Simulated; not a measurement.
# W: single points about a listed cell

How do energy, forces, pressure and gap of W change under random distortions, further strains and shifts, swapped elements, distortions that keep the symmetry, other functionals? Each case is one self-consistent run.

The COD cell was measured well above room temperature, so it is larger than a cold one.

Program: an electronic-structure code. Level of theory: DFT PBE, scalar-relativistic, plane waves, PAW. These are calculated values, not measurements.

1 further run of the same task is left out (set aside as unsound or not needed).

## Step 1: The system as given

It takes space group Im-3m (No. 229, cubic). The conventional cell has a = 3.195 Å, b = 3.195 Å, c = 3.195 Å, α = 90.00°, β = 90.00°, γ = 90.00°. Around W (site symmetry m-3m) lie 8 W at 2.77 Å.

Coordinates:

```
W
1.0
    -1.59730    1.59730    1.59730
     1.59730   -1.59730    1.59730
     1.59730    1.59730   -1.59730
W
1
Direct
  0.00000 0.00000 0.00000
```

The structure comes from the Crystallography Open Database.

## Step 2: One element swapped, cell strained: W → Os, first probe

What differs from the listed cell: Os takes all sites of W, and lengths are scaled by 0.933 as a first guess of the size; strain xx, yy, zz, yz, xz, xy = +3.6, +3.6, +3.6, +0.0, +0.0, +0.0 %.

Input file input.yaml:

```yaml
crystal:
  lattice:
    - [-1.5442291751, 1.5442291751, 1.5442291751]
    - [1.5442291751, -1.5442291751, 1.5442291751]
    - [1.5442291751, 1.5442291751, -1.5442291751]
  atoms:
    - { symbol: Os, position: [0.0, 0.0, 0.0] }
basis:
  ecutwfc: 420
kpoints:
  mp_grid: { grid: [8, 8, 8] }
hamiltonian:
  xc: pbe
scf:
  occupations: { method: gaussian, width: 0.1 }
output:
  forces: true
  stress: true
  eigenvalues: true
```

Started as:

```
> dft run input.yaml --threads 1 --pin off --max-ram 1331MiB --backend cpu --events-out ev --progress --plain --runs-dir out
```

The log of the run (excerpt; [...] marks lines left out):

```text
Warning: RAYON_NUM_THREADS=1 ignored (pool sized by the plan → 1); use --threads N
[...]
Pseudopotentials: kind: paw
Pseudopotential: Os, paw, valence charge 16, recommended cutoff 420 eV (normal), Os.paw
Functional definition: PBE
[...]
Crystal: 1 atoms, lattice volume = 14.730 Å³
Basis set: ecut = 420 eV, 321 PW (Γ), exchange–correlation on 36×36×36 points (8 copies of the dense FFT grid, shifted against one another)
Bands: 12, of which v1, the nominal top of the filled ones, is band 8 counted from 1 (7 counted from 0)
Symmetry: 48 space group operations
Space group: Im-3m (ITA 229), of the structure as read, at distance tolerance 2.5e-5 Å
k-points: 29 of 512
[...]
SCF iter   1: F=—  HF=-11383.672828 eV  |F-HF|=—  |Δ(HF+E_count)|=         —  Δρ=8.25e-3  dr2=3.42e-3  ethr=1.77e-3  ⟨swp⟩=5.0  Hψ=1759  notcnv=0
[...]
SCF iter   6: F=-11383.672641 eV  HF=-11383.672641 eV  |F-HF|=1.82e-12  |Δ(HF+E_count)|=   1.54e-9  Δρ=7.80e-7  dr2=1.32e-11  ethr=2.86e-11  ⟨swp⟩=2.2  Hψ=1070  notcnv=0
[...]
SCF converged after 6 iterations
Free energy (F): -11383.672641 eV
[...]
E sigma→0 (E₀):  -11383.668771 eV
Entropy (-TS):   -0.007740 eV (-7.740 meV/atom)
Fermi energy:    24.785676 eV
[...]
--- Forces (eV/Å), atoms counted from 1 ---
  atom   1  Os     0.00000000    -0.00000000    -0.00000000
[...]
--- Stress (GPa, compression-positive) ---
        0.816117      -0.000000       0.000000
        0.000000       0.816117      -0.000000
        0.000000      -0.000000       0.816117
  P = ⅓ Tr σ = 0.8161 GPa (8.161 kbar)
--- Band table (eV; the first three rows and the last of 29) ---
  k-point 0: bands = ["-61.9251", "-20.8898", "-20.8898", "-20.8898", "13.9602", "21.4563", "21.4563", "21.4563", "24.6786", "24.6786", "40.0127", "40.0127"]
[...]
```

Wall time 1.2 s (1 thread of an x86-64 CPU, shared host); peak memory 0.28 GiB.

## Step 3: Substitution of an element, cell strained: W → Os

Changes to input.yaml since step 2:

```diff
@@ -10,3 +10,3 @@
 kpoints:
-  mp_grid: { grid: [8, 8, 8] }
+  mp_grid: { grid: [18, 18, 18] }
 hamiltonian:
```

Started as:

```
> dft run input.yaml --threads 1 --pin off --max-ram 1331MiB --backend cpu --events-out ev --progress --plain --runs-dir out
```

The log of the run (excerpt; [...] marks lines left out):

```text
Warning: RAYON_NUM_THREADS=1 ignored (pool sized by the plan → 1); use --threads N
[...]
[... 3 set-up lines as earlier in the session ...]
[...]
Crystal: 1 atoms, lattice volume = 14.730 Å³
Basis set: ecut = 420 eV, 321 PW (Γ), exchange–correlation on 36×36×36 points (8 copies of the dense FFT grid, shifted against one another)
Bands: 12, of which v1, the nominal top of the filled ones, is band 8 counted from 1 (7 counted from 0)
[... 2 set-up lines as earlier in the session ...]
k-points: 195 of 5832
[...]
SCF iter   1: F=—  HF=-11383.667719 eV  |F-HF|=—  |Δ(HF+E_count)|=         —  Δρ=6.48e-3  dr2=2.71e-3  ethr=1.77e-3  ⟨swp⟩=5.0  Hψ=11694  notcnv=0
[...]
SCF iter   6: F=-11383.667322 eV  HF=-11383.667322 eV  |F-HF|=7.28e-12  |Δ(HF+E_count)|=  4.91e-11  Δρ=2.21e-7  dr2=1.47e-12  ethr=1.00e-12  ⟨swp⟩=1.2  Hψ=7019  notcnv=0
[...]
SCF converged after 6 iterations
Free energy (F): -11383.667322 eV
[...]
E sigma→0 (E₀):  -11383.664037 eV
Entropy (-TS):   -0.006570 eV (-6.570 meV/atom)
Fermi energy:    24.751159 eV
[...]
--- Forces (eV/Å), atoms counted from 1 ---
  atom   1  Os     0.00000000    -0.00000000     0.00000000
[...]
--- Stress (GPa, compression-positive) ---
        0.895404       0.000000       0.000000
        0.000000       0.895404      -0.000000
       -0.000000       0.000000       0.895404
  P = ⅓ Tr σ = 0.8954 GPa (8.954 kbar)
--- Band table (eV; the first three rows and the last of 195) ---
  k-point 0: bands = ["-61.9301", "-20.8941", "-20.8941", "-20.8941", "13.9601", "21.4567", "21.4567", "21.4567", "24.6742", "24.6742", "40.0122", "40.0122"]
[...]
```

Wall time 3.9 s (1 thread of an x86-64 CPU, shared host); peak memory 0.32 GiB.

## Step 4: A change within a subgroup

Against the listed cell: strain xx, yy, zz, yz, xz, xy = +4.3, +4.3, +4.3, +4.0, -4.0, +4.0 %.

Input file input.yaml:

```yaml
crystal:
  lattice:
    - [-1.665408872, 1.665408872, 1.793192872]
    - [1.537624872, -1.537624872, 1.537624872]
    - [1.793192872, 1.665408872, -1.665408872]
  atoms:
    - { symbol: W, position: [0.0, 0.0, 0.0] }
basis:
  ecutwfc: 420
kpoints:
  mp_grid: { grid: [18, 18, 18] }
hamiltonian:
  xc: pbe
scf:
  occupations: { method: gaussian, width: 0.1 }
output:
  forces: true
  stress: true
  eigenvalues: true
```

Started as:

```
> dft run input.yaml --threads 1 --pin off --max-ram 1331MiB --backend cpu --events-out ev --progress --plain --runs-dir out
```

The log of the run (excerpt; [...] marks lines left out):

```text
Warning: RAYON_NUM_THREADS=1 ignored (pool sized by the plan → 1); use --threads N
[...]
[... 1 set-up line as earlier in the session ...]
Pseudopotential: W, paw, valence charge 14, recommended cutoff 420 eV (normal), W.paw
[... 1 set-up line as earlier in the session ...]
[...]
Crystal: 1 atoms, lattice volume = 18.393 Å³
Basis set: ecut = 420 eV, 363 PW (Γ), exchange–correlation on 40×36×40 points (8 copies of the dense FFT grid, shifted against one another)
Bands: 11, of which v1, the nominal top of the filled ones, is band 7 counted from 1 (6 counted from 0)
Symmetry: 12 space group operations
Space group: R-3m (ITA 166), of the structure as read, at distance tolerance 2.6e-5 Å
k-points: 580 of 5832
[...]
SCF iter   1: F=—  HF=-10384.470098 eV  |F-HF|=—  |Δ(HF+E_count)|=         —  Δρ=2.59e-3  dr2=5.42e-4  ethr=1.77e-3  ⟨swp⟩=5.0  Hψ=33489  notcnv=0
[...]
SCF iter   6: F=-10384.469976 eV  HF=-10384.469976 eV  |F-HF|=1.55e-10  |Δ(HF+E_count)|=   2.23e-9  Δρ=1.51e-6  dr2=2.05e-10  ethr=3.38e-11  ⟨swp⟩=2.0  Hψ=19807  notcnv=0
[...]
SCF converged after 6 iterations
Free energy (F): -10384.469976 eV
[...]
E sigma→0 (E₀):  -10384.468368 eV
Entropy (-TS):   -0.003216 eV (-3.216 meV/atom)
Fermi energy:    19.073352 eV
[...]
--- Forces (eV/Å), atoms counted from 1 ---
  atom   1  W      0.00000000    -0.00000000     0.00000000
[...]
--- Stress (GPa, compression-positive) ---
      -27.112231      -9.340244       9.340244
       -9.340244     -27.112231      -9.340244
        9.340244      -9.340244     -27.112231
  P = ⅓ Tr σ = -27.1122 GPa (-271.122 kbar)
--- Band table (eV; the first three rows and the last of 580) ---
  k-point 0: bands = ["-55.2522", "-19.1188", "-19.1188", "-18.7748", "10.2815", "16.8335", "18.3415", "18.3415", "21.3575", "21.3575", "31.9532"]
[...]
```

Wall time 14 s (1 thread of an x86-64 CPU, shared host); peak memory 0.42 GiB.

## Step 5: A distortion that keeps the symmetry

Against the listed cell: strain xx, yy, zz, yz, xz, xy = +3.7, +3.7, +3.7, +0.0, +0.0, +0.0 %.

Changes to input.yaml since step 4:

```diff
@@ -2,5 +2,5 @@
   lattice:
-    - [-1.665408872, 1.665408872, 1.793192872]
-    - [1.537624872, -1.537624872, 1.537624872]
-    - [1.793192872, 1.665408872, -1.665408872]
+    - [-1.657134858, 1.657134858, 1.657134858]
+    - [1.657134858, -1.657134858, 1.657134858]
+    - [1.657134858, 1.657134858, -1.657134858]
   atoms:
```

Started as:

```
> dft run input.yaml --threads 1 --pin off --max-ram 1331MiB --backend cpu --events-out ev --progress --plain --runs-dir out
```

The log of the run (excerpt; [...] marks lines left out):

```text
Warning: RAYON_NUM_THREADS=1 ignored (pool sized by the plan → 1); use --threads N
[...]
[... 3 set-up lines as earlier in the session ...]
[...]
Crystal: 1 atoms, lattice volume = 18.203 Å³
Basis set: ecut = 420 eV, 369 PW (Γ), exchange–correlation on 40×40×40 points (8 copies of the dense FFT grid, shifted against one another)
Bands: 11, of which v1, the nominal top of the filled ones, is band 7 counted from 1 (6 counted from 0)
[... 1 set-up line as earlier in the session ...]
Space group: Im-3m (ITA 229), of the structure as read, at distance tolerance 2.6e-5 Å
k-points: 195 of 5832
[...]
SCF iter   1: F=—  HF=-10384.616484 eV  |F-HF|=—  |Δ(HF+E_count)|=         —  Δρ=1.45e-3  dr2=8.29e-5  ethr=1.77e-3  ⟨swp⟩=5.0  Hψ=11241  notcnv=0
[...]
SCF iter   6: F=-10384.616562 eV  HF=-10384.616562 eV  |F-HF|=1.73e-9  |Δ(HF+E_count)|=   2.90e-8  Δρ=4.24e-6  dr2=2.07e-9  ethr=4.99e-10  ⟨swp⟩=2.3  Hψ=7857  notcnv=0
[...]
SCF converged after 6 iterations
Free energy (F): -10384.616562 eV
[...]
E sigma→0 (E₀):  -10384.614343 eV
Entropy (-TS):   -0.004437 eV (-4.437 meV/atom)
Fermi energy:    19.275229 eV
[...]
--- Forces (eV/Å), atoms counted from 1 ---
  atom   1  W      0.00000000    -0.00000000    -0.00000000
[...]
--- Stress (GPa, compression-positive) ---
      -28.218415       0.000000      -0.000000
        0.000000     -28.218415       0.000000
       -0.000000      -0.000000     -28.218415
  P = ⅓ Tr σ = -28.2184 GPa (-282.184 kbar)
--- Band table (eV; the first three rows and the last of 195) ---
  k-point 0: bands = ["-55.0135", "-18.7771", "-18.7771", "-18.7771", "10.4401", "18.2580", "18.2580", "18.2580", "21.2175", "21.2175", "33.4600"]
[...]
```

Run time: 4.5 s. Hardware: 1 thread of an x86-64 CPU, shared host; peak memory 0.33 GiB.

(Part 1 of 2 ends here.)
